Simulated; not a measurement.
# Ti5Al2C3: normal modes, part 2 of 3

This session takes Ti5Al2C3 and sets out to relax the cell and compute the harmonic modes.

DFT PBE, scalar-relativistic, plane waves, PAW. Earlier steps stand in the parts before.

## Step 3: The relaxation

Input file input.yaml:

```yaml
crystal:
  lattice:
    - [1.5365681492, 0.8871380346, 16.2062720596]
    - [-1.5365681492, 0.8871380346, 16.2062720596]
    - [0.0, -1.7742760691, 16.2062720596]
  atoms:
    - { symbol: Ti, position: [0.5, 0.5, 0.5] }
    - { symbol: Ti, position: [0.784806, 0.784806, 0.784806] }
    - { symbol: Ti, position: [0.690151, 0.690151, 0.690151] }
    - { symbol: Ti, position: [0.309849, 0.309849, 0.309849] }
    - { symbol: Ti, position: [0.215194, 0.215194, 0.215194] }
    - { symbol: Al, position: [0.596098, 0.596098, 0.596098] }
    - { symbol: Al, position: [0.403902, 0.403902, 0.403902] }
    - { symbol: C, position: [0.860022, 0.860022, 0.860022] }
    - { symbol: C, position: [0.139978, 0.139978, 0.139978] }
    - { symbol: C, position: [0.0, 0.0, 0.0] }
basis:
  ecutwfc: 420
kpoints:
  mp_grid: { grid: [12, 12, 12] }
hamiltonian:
  xc: pbe
scf:
  occupations: { method: gaussian, width: 0.1 }
output:
  forces: true
  stress: true
  eigenvalues: true
relax:
  adjacent_minimum: "off"
  f_tol: 0.005
  max_steps: 80
  cell: { stress_tol: 0.05 }
```

The run is started by

```sh
dft run input.yaml --threads 2 --pin off --max-ram 5120MiB --backend cpu --events-out ev --progress --plain --runs-dir out
```

Log:

```text
Warning: RAYON_NUM_THREADS=2 ignored (pool sized by the plan → 2); use --threads N
basis.fft_grid_basis auto: the FFT boxes are laid along the combinations [[1, 0, -1], [0, 1, -1], [0, 0, 1]] of the cell's own vectors, 3.073, 3.073 and 16.303 Å long. The dense box has 24×24×120 points. Along the cell's own vectors, as sized, it would have 120×120×120, 25.00 times as many. Of the 12 symmetry operations that the crystal satisfies within crystal.symmetry.tolerance (time reversal apart; of a slab, those that keep its plane) the dense box along the cell's own vectors carries 12, and the one as laid loses 8 of those. basis.fft_grid_basis: typed keeps the cell's own vectors: state it where this run's energies or levels are differenced outside the engine with another run's, or held beside a run that keeps those vectors.
Engine: dft, x86_64-unknown-linux-gnu
Pseudopotentials: kind: paw
Pseudopotential: Ti, paw, valence charge 12, recommended cutoff 420 eV (normal), Ti.paw
Pseudopotential: Al, paw, valence charge 3, recommended cutoff 420 eV (normal), Al.paw
Pseudopotential: C, paw, valence charge 4, recommended cutoff 420 eV (normal), C.paw
Functional definition: PBE
  parameter kappa = 0.804
  parameter beta = 0.06672455060314922
  exchange = pbe_x(kappa = kappa, mu = beta*pi^2/3)
  correlation = pbe_c(beta = beta)
Crystal: 10 atoms, lattice volume = 132.549 Å³
Basis set: ecut = 420 eV, 2575 PW (Γ), FFT grids on a1−a3, a2−a3, a3, exchange–correlation on 48×48×240 points (8 copies of the dense FFT grid, shifted against one another)
Bands: 49, of which v1, the nominal top of the filled ones, is band 39 counted from 1 (38 counted from 0)
Symmetry: 12 space group operations
Space group: R-3m (ITA 166), of the structure as read, at distance tolerance 5.1e-5 Å
k-points: 189 of 1728
Non-local potential: Ti, projectors of the file, l = 0: 3, l = 1: 2, l = 2: 3, l = 3: 1
Non-local potential: Al, projectors of the file, l = 0: 2, l = 1: 2, l = 2: 1
Non-local potential: C, projectors of the file, l = 0: 2, l = 1: 2, l = 2: 1
PAW form: soft (Blöchl's): semilocal exchange-correlation on the pseudo side does not see the compensation charge
PAW one-centre angular grid: Ti, 590 points (default); XC on 64 Gauss nodes
PAW one-centre angular grid: Al, 110 points (default); XC on 64 Gauss nodes
PAW one-centre angular grid: C, 110 points (default); XC on 64 Gauss nodes
Initial density: superposition of atomic densities (neutral atoms: chi_scale 0, normalization atom), corrected by the library's trained network
Initial wavefunctions: pseudopotential atomic-orbital guess
Functional: x = pbe(κ = 0.804, μ = 0.2195149727645171), c = pbe(β = 0.06672455060314922)
SCF iter   1: F=—  HF=-14333.712433 eV  |F-HF|=—  |Δ(HF+E_count)|=         —  Δρ=3.34e-3  dr2=2.82e-2  ethr=1.77e-3  ⟨swp⟩=5.1  Hψ=36653  notcnv=0  defer=16
preconditioner: auto → Kerker (q_TF=auto, 2.498 Å⁻¹)  [metal: Δε(μ)=0.002 eV  Ē_g=5.684 eV  σ=0.100 eV  W_gap=0.01  n_scr=36 (ndim 8)  ℏωp=19.9 eV  f_vac=0.000  D(μ)=3.98/eV (n_scr^D=12)]
SCF iter   2: F=—  HF=-14333.709242 eV  |F-HF|=—  |Δ(HF+E_count)|=   3.19e-3  Δρ=1.45e-3  dr2=8.78e-3  ethr=3.62e-5  ⟨swp⟩=2.0  Hψ=11675  notcnv=0  defer=16
SCF iter   3: F=—  HF=-14333.708679 eV  |F-HF|=—  |Δ(HF+E_count)|=   5.63e-4  Δρ=4.45e-4  dr2=1.67e-3  ethr=1.13e-5  ⟨swp⟩=1.9  Hψ=8936  notcnv=0  defer=16
SCF iter   4: F=—  HF=-14333.708571 eV  |F-HF|=—  |Δ(HF+E_count)|=   1.08e-4  Δρ=1.60e-4  dr2=3.04e-4  ethr=2.14e-6  ⟨swp⟩=1.7  Hψ=9128  notcnv=0  defer=16
SCF iter   5: F=—  HF=-14333.708554 eV  |F-HF|=—  |Δ(HF+E_count)|=   1.73e-5  Δρ=5.68e-5  dr2=3.35e-5  ethr=3.89e-7  ⟨swp⟩=2.0  Hψ=9865  notcnv=0  defer=16
SCF iter   6: F=—  HF=-14333.708473 eV  |F-HF|=—  |Δ(HF+E_count)|=   8.05e-5  Δρ=2.19e-5  dr2=1.97e-6  ethr=4.30e-8  ⟨swp⟩=1.7  Hψ=9038  notcnv=0  defer=16
SCF iter   7: F=—  HF=-14333.708473 eV  |F-HF|=—  |Δ(HF+E_count)|=   1.15e-7  Δρ=7.33e-6  dr2=3.58e-7  ethr=2.52e-9  ⟨swp⟩=2.0  Hψ=11383  notcnv=0  defer=16
SCF iter   8: F=-14333.708473 eV  HF=-14333.708473 eV  |F-HF|=1.03e-8  |Δ(HF+E_count)|=   1.95e-8  Δρ=2.09e-6  dr2=1.35e-8  ethr=1.28e-10  ⟨swp⟩=9.6  Hψ=33996  notcnv=0
SCF 1 converged in 8 iterations: F = -14333.708473 eV  dr2 = 1.35e-8
relax step   1: F+E_penalty+E_count = -14333.70847293 eV  Δ(F+E_penalty+E_count) = +0.000e0 eV  max|allowed force component| = 1.717e-1 eV/Å  Δτ_max = 0.0000 Å  P = +0.356 GPa  Ω = 132.549 Å³  (8 SCF iters, dr2 threshold 1.00e-7 eV, accepted)
Crystal: 10 atoms, lattice volume = 132.365 Å³
Basis set: ecut = 420 eV, 2563 PW (Γ), FFT grids on a1−a3, a2−a3, a3, exchange–correlation on 48×48×240 points (8 copies of the dense FFT grid, shifted against one another)
Initial density: handed on by an earlier stage of this run
Initial wavefunctions: those handed on with the density
iter 1 solved again at ethr=4.05e-5 eV; its pass at ethr=3.10e-3 eV (dr2=3.16e-2 eV) is discarded
SCF iter   1: F=—  HF=-14333.712215 eV  |F-HF|=—  |Δ(HF+E_count)|=         —  Δρ=1.58e-3  dr2=3.07e-2  ethr=4.05e-5  ⟨swp⟩=1.2  Hψ=34475  notcnv=0
preconditioner: auto → Kerker (q_TF=auto, 2.498 Å⁻¹)  [metal: Δε(μ)=0.006 eV  Ē_g=5.659 eV  σ=0.100 eV  W_gap=0.04  n_scr=36 (ndim 8)  ℏωp=19.9 eV  f_vac=0.000  D(μ)=3.96/eV (n_scr^D=12)]
SCF iter   2: F=—  HF=-14333.711033 eV  |F-HF|=—  |Δ(HF+E_count)|=   1.18e-3  Δρ=8.50e-4  dr2=1.39e-2  ethr=3.93e-5  ⟨swp⟩=1.0  Hψ=9261  notcnv=0
SCF iter   3: F=—  HF=-14333.710199 eV  |F-HF|=—  |Δ(HF+E_count)|=   8.33e-4  Δρ=1.79e-4  dr2=7.34e-4  ethr=1.78e-5  ⟨swp⟩=1.3  Hψ=9328  notcnv=0
SCF iter   4: F=—  HF=-14333.710073 eV  |F-HF|=—  |Δ(HF+E_count)|=   1.26e-4  Δρ=6.22e-5  dr2=3.22e-5  ethr=9.41e-7  ⟨swp⟩=1.1  Hψ=9273  notcnv=0
SCF iter   5: F=—  HF=-14333.710073 eV  |F-HF|=—  |Δ(HF+E_count)|=   1.26e-7  Δρ=3.14e-5  dr2=5.42e-6  ethr=4.13e-8  ⟨swp⟩=2.0  Hψ=11937  notcnv=0
SCF iter   6: F=-14333.710072 eV  HF=-14333.710073 eV  |F-HF|=4.79e-7  |Δ(HF+E_count)|=   2.89e-7  Δρ=7.93e-6  dr2=5.27e-7  ethr=1.28e-9  ⟨swp⟩=8.2  Hψ=37296  notcnv=0
SCF 2 converged in 6 iterations: F = -14333.710072 eV  dr2 = 5.27e-7
relax step   2: F+E_penalty+E_count = -14333.71007208 eV  Δ(F+E_penalty+E_count) = -1.599e-3 eV  max|allowed force component| = 7.263e-2 eV/Å  Δτ_max = 0.0127 Å  P = +0.212 GPa  Ω = 132.365 Å³  energy of the carried Pulay correction = +1.603e-4 eV  (6 SCF iters, dr2 threshold 1.00e-6 eV, accepted)
Crystal: 10 atoms, lattice volume = 132.632 Å³
iter 1 solved again at ethr=3.05e-6 eV; its pass at ethr=3.10e-3 eV (dr2=2.38e-3 eV) is discarded
SCF iter   1: F=—  HF=-14333.710732 eV  |F-HF|=—  |Δ(HF+E_count)|=         —  Δρ=5.93e-4  dr2=2.39e-3  ethr=3.05e-6  ⟨swp⟩=1.2  Hψ=34324  notcnv=0
preconditioner: auto → Kerker (q_TF=auto, 2.497 Å⁻¹)  [metal: Δε(μ)=0.009 eV  Ē_g=5.657 eV  σ=0.100 eV  W_gap=0.05  n_scr=36 (ndim 8)  ℏωp=19.9 eV  f_vac=0.000  D(μ)=4.09/eV (n_scr^D=12)]
SCF iter   2: F=—  HF=-14333.710615 eV  |F-HF|=—  |Δ(HF+E_count)|=   1.16e-4  Δρ=2.81e-4  dr2=8.50e-4  ethr=3.05e-6  ⟨swp⟩=1.1  Hψ=9276  notcnv=0
SCF iter   3: F=—  HF=-14333.710556 eV  |F-HF|=—  |Δ(HF+E_count)|=   5.95e-5  Δρ=7.60e-5  dr2=8.29e-5  ethr=1.09e-6  ⟨swp⟩=1.7  Hψ=9655  notcnv=0
SCF iter   4: F=—  HF=-14333.710467 eV  |F-HF|=—  |Δ(HF+E_count)|=   8.85e-5  Δρ=3.23e-5  dr2=1.32e-5  ethr=1.06e-7  ⟨swp⟩=1.1  Hψ=9277  notcnv=0
SCF iter   5: F=—  HF=-14333.710467 eV  |F-HF|=—  |Δ(HF+E_count)|=   7.84e-7  Δρ=1.34e-5  dr2=1.31e-6  ethr=1.69e-8  ⟨swp⟩=2.0  Hψ=11106  notcnv=0
SCF iter   6: F=-14333.710466 eV  HF=-14333.710467 eV  |F-HF|=7.66e-8  |Δ(HF+E_count)|=   6.95e-8  Δρ=4.03e-6  dr2=8.69e-8  ethr=4.23e-10  ⟨swp⟩=7.2  Hψ=34030  notcnv=0
SCF 3 converged in 6 iterations: F = -14333.710466 eV  dr2 = 8.69e-8
relax step   3: F+E_penalty+E_count = -14333.71046648 eV  Δ(F+E_penalty+E_count) = -3.944e-4 eV  max|allowed force component| = 8.530e-3 eV/Å  Δτ_max = 0.0046 Å  P = -0.055 GPa  Ω = 132.632 Å³  energy of the carried Pulay correction = -7.177e-5 eV  (6 SCF iters, dr2 threshold 3.30e-7 eV, accepted)
Crystal: 10 atoms, lattice volume = 132.600 Å³
iter 1 solved again at ethr=7.83e-8 eV; its pass at ethr=3.10e-3 eV (dr2=6.11e-5 eV) is discarded
SCF iter   1: F=—  HF=-14333.710605 eV  |F-HF|=—  |Δ(HF+E_count)|=         —  Δρ=1.04e-4  dr2=6.06e-5  ethr=7.83e-8  ⟨swp⟩=2.6  Hψ=40966  notcnv=0
preconditioner: auto → Kerker (q_TF=auto, 2.497 Å⁻¹)  [metal: Δε(μ)=0.009 eV  Ē_g=5.660 eV  σ=0.100 eV  W_gap=0.05  n_scr=36 (ndim 8)  ℏωp=19.9 eV  f_vac=0.000  D(μ)=4.06/eV (n_scr^D=12)]
SCF iter   2: F=—  HF=-14333.710611 eV  |F-HF|=—  |Δ(HF+E_count)|=   6.81e-6  Δρ=4.10e-5  dr2=2.04e-5  ethr=7.77e-8  ⟨swp⟩=1.3  Hψ=9395  notcnv=0
SCF iter   3: F=—  HF=-14333.710596 eV  |F-HF|=—  |Δ(HF+E_count)|=   1.50e-5  Δρ=1.81e-5  dr2=4.18e-6  ethr=2.62e-8  ⟨swp⟩=1.0  Hψ=9261  notcnv=0
SCF iter   4: F=—  HF=-14333.710522 eV  |F-HF|=—  |Δ(HF+E_count)|=   7.45e-5  Δρ=7.47e-6  dr2=4.83e-7  ethr=5.36e-9  ⟨swp⟩=2.0  Hψ=10546  notcnv=0
SCF iter   5: F=—  HF=-14333.710522 eV  |F-HF|=—  |Δ(HF+E_count)|=   3.79e-8  Δρ=2.93e-6  dr2=2.60e-8  ethr=6.19e-10  ⟨swp⟩=2.0  Hψ=11531  notcnv=0
SCF iter   6: F=-14333.710522 eV  HF=-14333.710522 eV  |F-HF|=1.86e-9  |Δ(HF+E_count)|=   2.73e-9  Δρ=7.10e-7  dr2=2.08e-9  ethr=2.52e-11  ⟨swp⟩=4.0  Hψ=26820  notcnv=0
SCF 4 converged in 6 iterations: F = -14333.710522 eV  dr2 = 2.08e-9
relax step   4: F+E_penalty+E_count = -14333.71052187 eV  Δ(F+E_penalty+E_count) = -5.539e-5 eV  max|allowed force component| = 2.226e-3 eV/Å  Δτ_max = 0.0007 Å  P = -0.002 GPa  Ω = 132.600 Å³  energy of the carried Pulay correction = -4.368e-5 eV  (6 SCF iters, dr2 threshold 1.97e-8 eV, accepted)
Initial wavefunctions: pseudopotential atomic-orbital guess (no wavefunctions were taken with the density)
iter 1 solved again at ethr=8.84e-8 eV; its pass at ethr=3.10e-3 eV (dr2=6.90e-5 eV) is discarded
SCF iter   1: F=—  HF=-14333.710635 eV  |F-HF|=—  |Δ(HF+E_count)|=         —  Δρ=2.15e-5  dr2=1.69e-8  ethr=8.84e-8  ⟨swp⟩=3.2  Hψ=57194  notcnv=0
eigensolver tolerance schedule: the retry pair's looser diagonalisation over-reported the residual by 4085.91 of it (diagonalisation noise at 0.13 of the residual, at the tolerance the schedule requests for it); recorded, not acted on — ethr = c·dr2/N_el stays at c = 1.0e-1
preconditioner: auto → Kerker (q_TF=auto, 2.497 Å⁻¹)  [metal: Δε(μ)=0.009 eV  Ē_g=5.659 eV  σ=0.100 eV  W_gap=0.05  n_scr=36 (ndim 8)  ℏωp=19.9 eV  f_vac=0.000  D(μ)=4.07/eV (n_scr^D=12)]
SCF iter   2: F=—  HF=-14333.710559 eV  |F-HF|=—  |Δ(HF+E_count)|=   7.53e-5  Δρ=1.09e-5  dr2=4.52e-9  ethr=2.16e-11  ⟨swp⟩=2.9  Hψ=18448  notcnv=0
SCF iter   3: F=—  HF=-14333.710560 eV  |F-HF|=—  |Δ(HF+E_count)|=   4.45e-7  Δρ=1.21e-6  dr2=4.87e-10  ethr=5.79e-12  ⟨swp⟩=1.0  Hψ=9261  notcnv=0
SCF iter   4: F=—  HF=-14333.710560 eV  |F-HF|=—  |Δ(HF+E_count)|=   5.22e-9  Δρ=1.36e-7  dr2=2.08e-10  ethr=1.00e-12  ⟨swp⟩=2.0  Hψ=10633  notcnv=0
iter 5 did not close the SCF: its close was put off for the readings that it lacked (scf_convergence_deferred on its scf_iter line)
SCF iter   5: F=-14333.710560 eV  HF=-14333.710560 eV  |F-HF|=2.91e-11  |Δ(HF+E_count)|=  1.64e-11  Δρ=9.80e-8  dr2=5.88e-11  ethr=1.00e-12  ⟨swp⟩=1.0  Hψ=9261  notcnv=0
iter 6 did not close the SCF: its close was put off for the readings that it lacked (scf_convergence_deferred on its scf_iter line)
SCF iter   6: F=-14333.710560 eV  HF=-14333.710560 eV  |F-HF|=7.28e-12  |Δ(HF+E_count)|=  2.91e-11  Δρ=4.07e-8  dr2=2.88e-12  ethr=1.00e-12  ⟨swp⟩=1.0  Hψ=9261  notcnv=0
iter 7 did not close the SCF: its close was put off for the readings that it lacked (scf_convergence_deferred on its scf_iter line)
SCF iter   7: F=-14333.710560 eV  HF=-14333.710560 eV  |F-HF|=7.28e-12  |Δ(HF+E_count)|=    0.00e0  Δρ=1.27e-8  dr2=2.12e-13  ethr=1.00e-12  ⟨swp⟩=1.0  Hψ=9261  notcnv=0
iter 8 did not close the SCF: its close was put off for the readings that it lacked (scf_convergence_deferred on its scf_iter line)
SCF iter   8: F=-14333.710560 eV  HF=-14333.710560 eV  |F-HF|=0.00e0  |Δ(HF+E_count)|=    0.00e0  Δρ=7.29e-9  dr2=8.42e-14  ethr=1.00e-12  ⟨swp⟩=1.0  Hψ=9261  notcnv=0
SCF iter   9: F=-14333.710560 eV  HF=-14333.710560 eV  |F-HF|=1.82e-12  |Δ(HF+E_count)|=  1.82e-12  Δρ=1.85e-9  dr2=4.50e-15  ethr=1.00e-12  ⟨swp⟩=2.4  Hψ=21133  notcnv=0
SCF 5 converged in 9 iterations: F = -14333.710560 eV  dr2 = 4.50e-15
relax step   5: F+E_penalty+E_count = -14333.71055964 eV  Δ(F+E_penalty+E_count) = -3.778e-5 eV  max|allowed force component| = 2.194e-3 eV/Å  Δτ_max = 0.0000 Å  P = -0.002 GPa  Ω = 132.600 Å³  stress off target by 4.92e-3 GPa  SCF on the basis re-selected at this cell (its energy is not comparable with the rows above)  (9 SCF iters)
basis re-selected at this cell: Δ(F+E_penalty+E_count) = -3.778e-5 eV, ΔP = +0.000 GPa vs the last step (what re-selecting the basis moved, of the pressure what is left beyond the Pulay correction that the steps carried, after the strain that the cell walked since its last selection, with what the two solves' SCF thresholds leave and, on support functions, any second-order correction that the steps lacked; it is no measure of the basis error at this ecutwfc). This SCF's stress stands 4.92e-3 GPa from its target on what of the cell is left free (relax.cell.stress_tol is 5.00e-2 GPa) and its largest allowed force component is 2.19e-3 eV/Å (relax.f_tol is 5.00e-3 eV/Å): within both
SCF converged after 9 iterations
Free energy (F): -14333.710560 eV
Harris-Foulkes:  -14333.710560 eV  (|F-HF|=1.82e-12)
Internal energy: -14333.690189 eV  (E = F + TS)
E sigma→0 (E₀):  -14333.700374 eV
Entropy (-TS):   -0.020371 eV (-2.037 meV/atom)
Fermi energy:    11.891653 eV
--- Per-component energies (eV) ---
  E_band       = -768.259674
  E_kinetic    = 1678.231084
  E_local      = -7598.587772  (includes V_loc(G=0)·N_el)
  E_nonlocal   = 132.560879
  E_hartree    = 3374.611356
  E_xc         = -716.941275
  E_vxc        = -854.483346  (∫ρ·V_xc dr)
  E_paw        = -6466.059446  (= ΣΔE_a)
  E_vpaw       = -875.203877  (= ΣTr[D̂ρ^β])
  E_aug_tail   = 0.000650  (compensation charges beyond the density's cutoff)
  E_ewald      = -4737.505664
  E_smearing   = -0.020371  (= −TS)
  E_closure    = -0.000000  (closes the sum)
  Σ components = -14333.710560   (vs F -14333.710560, Δ=0.00e0)
--- Forces (eV/Å), atoms counted from 1 ---
  atom   1  Ti    -0.00000000    -0.00000000    -0.00000000
  atom   2  Ti     0.00000000    -0.00000000    -0.00219436
  atom   3  Ti     0.00000000    -0.00000000    -0.00170045
  atom   4  Ti     0.00000000     0.00000000     0.00170045
  atom   5  Ti     0.00000000     0.00000000     0.00219436
  atom   6  Al     0.00000000    -0.00000000    -0.00080537
  atom   7  Al     0.00000000     0.00000000     0.00080537
  atom   8  C      0.00000000    -0.00000000    -0.00128928
  atom   9  C      0.00000000     0.00000000     0.00128928
  atom  10  C      0.00000000     0.00000000     0.00000000
  max |Σ_I F_I| component: 2.17e-19 eV/Å
--- Stress (GPa, compression-positive) ---
       -0.000428       0.000000       0.000000
        0.000000      -0.000428      -0.000000
        0.000000      -0.000000      -0.004924
  P = ⅓ Tr σ = -0.0019 GPa (-0.019 kbar)
--- Band table (eV; the first three rows and the last of 189) ---
  k-point 0: bands = ["-44.7003", "-44.6566", "-44.6317", "-44.6095", "-44.5859", "-21.2300", "-21.1823", "-20.9897", "-20.8038", "-20.7805", "-20.7805", "-20.7730", "-20.7206", "-20.7206", "-20.7190", "-20.7190", "-20.7083", "-20.7083", "-20.6689", "-20.6689", "0.0982", "0.7569", "1.5221", "4.2318", "4.3475", "6.5968", "6.9958", "8.9591", "9.1986", "9.1986", "9.5976", "9.5976", "9.8661", "10.4069", "10.4069", "10.6925", "12.4253", "12.6147", "12.6147", "12.6252", "12.8038", "12.8038", "13.6307", "13.6307", "13.7081", "13.7081", "13.7272", "13.7272", "14.5467"]
  k-point 1: bands = ["-44.6962", "-44.6525", "-44.6287", "-44.6074", "-44.5840", "-21.2209", "-21.1755", "-20.9921", "-20.8141", "-20.8024", "-20.7889", "-20.7830", "-20.7361", "-20.7350", "-20.7280", "-20.7277", "-20.7261", "-20.7108", "-20.6886", "-20.6709", "0.2154", "0.8495", "1.5798", "4.3554", "4.4714", "6.7329", "7.1277", "8.7442", "9.2432", "9.2498", "9.3833", "9.6164", "9.8821", "10.3291", "10.3782", "10.6988", "12.3837", "12.4451", "12.6131", "12.6870", "12.7066", "12.8895", "13.2928", "13.5009", "13.5306", "13.6700", "13.8300", "13.8808", "14.5957"]
  k-point 2: bands = ["-44.6849", "-44.6412", "-44.6203", "-44.6019", "-44.5788", "-21.1962", "-21.1575", "-21.0066", "-20.8583", "-20.8574", "-20.8242", "-20.8109", "-20.7883", "-20.7645", "-20.7532", "-20.7498", "-20.7410", "-20.7393", "-20.7186", "-20.6778", "0.5469", "1.1036", "1.7271", "4.7270", "4.8368", "7.1091", "7.4827", "8.4957", "8.7373", "9.3354", "9.3432", "9.5420", "9.6496", "10.2940", "10.3953", "10.7513", "11.9101", "12.0963", "12.3597", "12.8010", "12.8381", "12.9667", "13.1017", "13.2988", "13.5537", "13.7189", "13.8315", "13.9556", "14.6838"]
  k-point 188: bands = ["-44.7003", "-44.6566", "-44.6317", "-44.6095", "-44.5859", "-21.2300", "-21.1823", "-20.9897", "-20.8038", "-20.7805", "-20.7805", "-20.7731", "-20.7206", "-20.7206", "-20.7190", "-20.7190", "-20.7083", "-20.7083", "-20.6689", "-20.6689", "0.0986", "0.7547", "1.5255", "4.1256", "4.4787", "6.4057", "7.2396", "8.7398", "9.1986", "9.1986", "9.5976", "9.5976", "10.3351", "10.3419", "10.4069", "10.4069", "12.5028", "12.5684", "12.6149", "12.6149", "12.8034", "12.8034", "13.6335", "13.6335", "13.6963", "13.6963", "13.7370", "13.7370", "14.5425"]
--- Relaxed structure (4 steps of the walk, 4 accepted, 1 SCFs on fresh bases) ---
  F+E_penalty+E_count = -14333.71055964 eV   max|allowed force component| = 2.194e-3 eV/Å   (the final SCF, on the basis selected at the relaxed cell)
  cell:  # Å, volume = 132.5995 Å³
    - [1.5369520964695598, 0.8873597066449305, 16.20431647151434]
    - [-1.5369520964695598, 0.8873597066449305, 16.20431647151434]
    - [-9.335473139079219e-34, -1.7747194132398563, 16.204316471517075]
  atoms:
    - { symbol: Ti, position: [0.5000000000000001, 0.5000000000000001, 0.5000000000000001] }
    - { symbol: Ti, position: [0.7846217765145915, 0.7846217765145915, 0.7846217765145915] }
    - { symbol: Ti, position: [0.6902067761277508, 0.6902067761277508, 0.6902067761277508] }
    - { symbol: Ti, position: [0.3097932238722492, 0.3097932238722492, 0.3097932238722492] }
    - { symbol: Ti, position: [0.2153782234854087, 0.2153782234854087, 0.21537822348540872] }
    - { symbol: Al, position: [0.5961124743950028, 0.5961124743950028, 0.5961124743950027] }
    - { symbol: Al, position: [0.4038875256049974, 0.4038875256049974, 0.40388752560499735] }
    - { symbol: C, position: [0.8599649494812855, 0.8599649494812855, 0.8599649494812857] }
    - { symbol: C, position: [0.14003505051871445, 0.14003505051871445, 0.14003505051871443] }
    - { symbol: C, position: [-8.474020100063428e-21, -8.474020100063449e-21, -8.474020100313407e-21] }
```

Wall time 4 min (2 threads of Intel Xeon at 2.70GHz, shared host); peak memory 1.1 GiB.

Relaxation path:

| step | energy from step 1 (eV/cell) | largest force component (eV/Å) | pressure (GPa) | volume (Å³) |
| --- | --- | --- | --- | --- |
| 1 | 0.0000 | 0.1717 | 0.36 | 132.55 |
| 2 | -0.0016 | 0.0726 | 0.21 | 132.37 |
| 3 | -0.0020 | 0.0085 | -0.06 | 132.63 |
| 4 | -0.0020 | 0.0022 | 0.00 | 132.60 |
| 5 | -0.0021 | 0.0022 | 0.00 | 132.60 |

Step 1 is the start. Step 5 repeats the geometry before it on a plane-wave basis chosen anew for that cell, so its energy need not be comparable with the rows above.

Lengths and angles in the start's conventional setting:

|  | before | after | change |
| --- | --- | --- | --- |
| a (Å) | 3.073 | 3.074 | 0.0 % |
| b (Å) | 3.073 | 3.074 | 0.0 % |
| c (Å) | 48.619 | 48.613 | 0.0 % |
| volume (Å³/atom) | 13.25 | 13.26 | 0.0 % |
| shortest distance (Å) | 2.068 | 2.074 | +0.3 % |
| space group (0.01 Å) | R-3m | R-3m | same |

The run keeps the 12 symmetry operations of the start, so it could not have lowered the symmetry.

(Part 2 of 3 ends here.)
